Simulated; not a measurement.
# An interface of PIr2 on CdF2

This session takes CdF2 and sets out to strain PIr2 to the base's plane, then build the interface, and read its line-up and energy.

Computed with an electronic-structure code (DFT PBE+D3(BJ), scalar-relativistic, plane waves, PAW, unless a step's input says otherwise).

2 further runs of the same task are left out: 2 set aside as unsound or not needed.

## (1) The system as given

It takes space group Fm-3m (No. 225, cubic). Conventional cell: a = 5.444 Å, b = 5.444 Å, c = 5.444 Å, α = 90.00°, β = 90.00°, γ = 90.00°. Around Cd (site symmetry m-3m) lie 8 F at 2.36 Å. Around F (site symmetry -43m) lie 4 Cd at 2.36 Å.

As a file:

```cif
data_structure
_symmetry_space_group_name_H-M 'Fm-3m'
_symmetry_Int_Tables_number 225
_cell_length_a 5.4445
_cell_length_b 5.4445
_cell_length_c 5.4445
_cell_angle_alpha 90.000
_cell_angle_beta 90.000
_cell_angle_gamma 90.000
_cell_volume 161.39
loop_
_atom_site_label
_atom_site_type_symbol
_atom_site_symmetry_multiplicity
_atom_site_Wyckoff_symbol
_atom_site_fract_x
_atom_site_fract_y
_atom_site_fract_z
_atom_site_occupancy
Cd1 Cd 4 a 0.00000 0.00000 0.00000 1
F1 F 8 c 0.25000 0.75000 0.75000 1
```

It is the result of an earlier relaxation at this level (volume 13.45 Å³/atom; gap on the mesh: 2.99 eV).

## (2) The film's bulk: PIr2

Relaxed beforehand at this level: -8209.8089 eV/atom, gap on the mesh none (metal).

```
P Ir
1.0
     0.00000   -2.76872   -2.76872
     2.76872    0.00000   -2.76872
     2.76872   -2.76872    0.00000
P Ir
1 2
Cartesian
  0.0000 0.0000 0.0000
  1.3844 -1.3844 -1.3844
  4.1531 -4.1531 -4.1531
```

## (3) Band edges and mean potential of the bulk

The input, input.yaml:

```yaml
crystal:
  lattice:
    - [0.0, 2.7222408725, 2.7222408725]
    - [2.7222408725, 0.0, 2.7222408725]
    - [2.7222408725, 2.7222408725, 0.0]
  atoms:
    - { symbol: Cd, position: [0.0, 0.0, 0.0] }
    - { symbol: F, position: [0.25, 0.25, 0.25] }
    - { symbol: F, position: [0.75, 0.75, 0.75] }
basis:
  ecutwfc: 420
kpoints:
  mp_grid: { grid: [8, 8, 8] }
  band_path: { path: [VBM, CBM], npoints: 2 }
hamiltonian:
  xc: pbe
  dispersion: d3bj
scf:
  occupations: { method: gaussian, width: 0.02 }
output:
  forces: true
  stress: true
  eigenvalues: true
```

Started as:

```sh
> dft run input.yaml --threads 2 --pin off --max-ram 6144MiB --backend cpu --events-out ev --progress --plain --runs-dir out
```

Output, cut to the lines that bear on the results:

```text
[...]
SCF converged after 6 iterations
Free energy (F): -9872.650816 eV
[...]
E sigma→0 (E₀):  -9872.650816 eV
Fermi energy:    7.470208 eV
[...]
--- Forces (eV/Å), atoms counted from 1 ---
  atom   1  Cd    -0.00000000     0.00000000    -0.00000000
  atom   2  F     -0.00000000    -0.00000000     0.00000000
  atom   3  F     -0.00000000    -0.00000000     0.00000000
[...]
--- Stress (GPa, compression-positive) ---
        0.038964       0.000000       0.000000
        0.000000       0.038964       0.000000
       -0.000000      -0.000000       0.038964
  P = ⅓ Tr σ = 0.0390 GPa (0.390 kbar)
--- Band table (eV; the first three rows and the last of 29) ---
  k-point 0: bands = ["-92.4766", "-53.5809", "-53.5809", "-53.5809", "-14.6537", "-13.6387", "0.4544", "0.4544", "0.4544", "1.5278", "1.5278", "5.0760", "5.0760", "5.0760", "5.4418", "5.4418", "5.4418", "8.9642", "18.5262", "18.5262", "18.5262"]
[...]
```

Wall time 1 s (2 threads of Intel Xeon 6975P-C (Granite Rapids), shared host); peak memory 0.35 GiB.

## (4) The same system, input altered

Edit input.yaml of step 3 so:

```diff
@@ -13,3 +13,2 @@
   mp_grid: { grid: [8, 8, 8] }
-  band_path: { path: [VBM, CBM], npoints: 2 }
 hamiltonian:
@@ -19,5 +18,7 @@
   occupations: { method: gaussian, width: 0.02 }
+  mixing: { algorithm: broyden, beta: 1.0, ndim: 1, preconditioner: none }
+  max_iter: 50
 output:
   forces: true
+  eigenvalues: true
   stress: true
-  eigenvalues: true
```

Started as:

```sh
> dft run input.yaml --threads 2 --pin off --max-ram 6144MiB --backend cpu --events-out ev --progress --plain --runs-dir out
```

Output, cut to the lines that bear on the results:

```text
Warning: RAYON_NUM_THREADS=2 ignored (pool sized by the plan → 2); use --threads N
[...]
Pseudopotentials: kind: paw
Pseudopotential: Cd, paw, valence charge 20, recommended cutoff 420 eV (normal), Cd.paw
Pseudopotential: F, paw, valence charge 7, recommended cutoff 420 eV (normal), F.paw
Functional definition: PBE
[...]
Crystal: 3 atoms, lattice volume = 40.347 Å³
[...]
--- Stress (GPa, compression-positive) ---
        0.039013       0.000000      -0.000000
       -0.000000       0.039013      -0.000000
        0.000000      -0.000000       0.039013
  P = ⅓ Tr σ = 0.0390 GPa (0.390 kbar)
--- Band table (eV; the first three rows and the last of 29) ---
  k-point 0: bands = ["-92.4764", "-53.5808", "-53.5808", "-53.5808", "-14.6534", "-13.6384", "0.4545", "0.4545", "0.4545", "1.5279", "1.5279", "5.0763", "5.0763", "5.0763", "5.4421", "5.4421", "5.4421", "8.9642", "18.5262", "18.5262", "18.5262"]
[...]
```

Wall time 0.51 s (2 threads of Intel Xeon 6975P-C (Granite Rapids), shared host); peak memory 0.35 GiB.

## (5) A look at that input

This run ends as converged. Convergence says nothing about whether the input makes sense.

In the input, scf.mixing.algorithm is broyden; scf.mixing.beta is 1.0; scf.mixing.ndim is 1; scf.mixing.preconditioner is none. The risk: mixing too aggressive. No harm here: the energy lies within 1 meV an atom of the sound run's. Several mixing settings were changed at once, so this run can't tell how much each is to blame.

To undo it: delete scf.mixing.algorithm, scf.mixing.beta, scf.mixing.ndim and scf.mixing.preconditioner (the default then holds).

```csv
run,ending,energy change,pressure (GPa),gap (eV),force (eV/Å),cycles,time
step 3,converged,0,0.0,2.99,0.00,6,1 s
altered,converged,0.0 meV/atom,0.0,2.99,0.00,7,0.51 s
```

Same state: the changed mixing leaves the energy within 0.5 meV/atom.

Its energy with the smearing taken to zero: -3290.8836 eV/atom.

(Continued in part 2 of 3.)
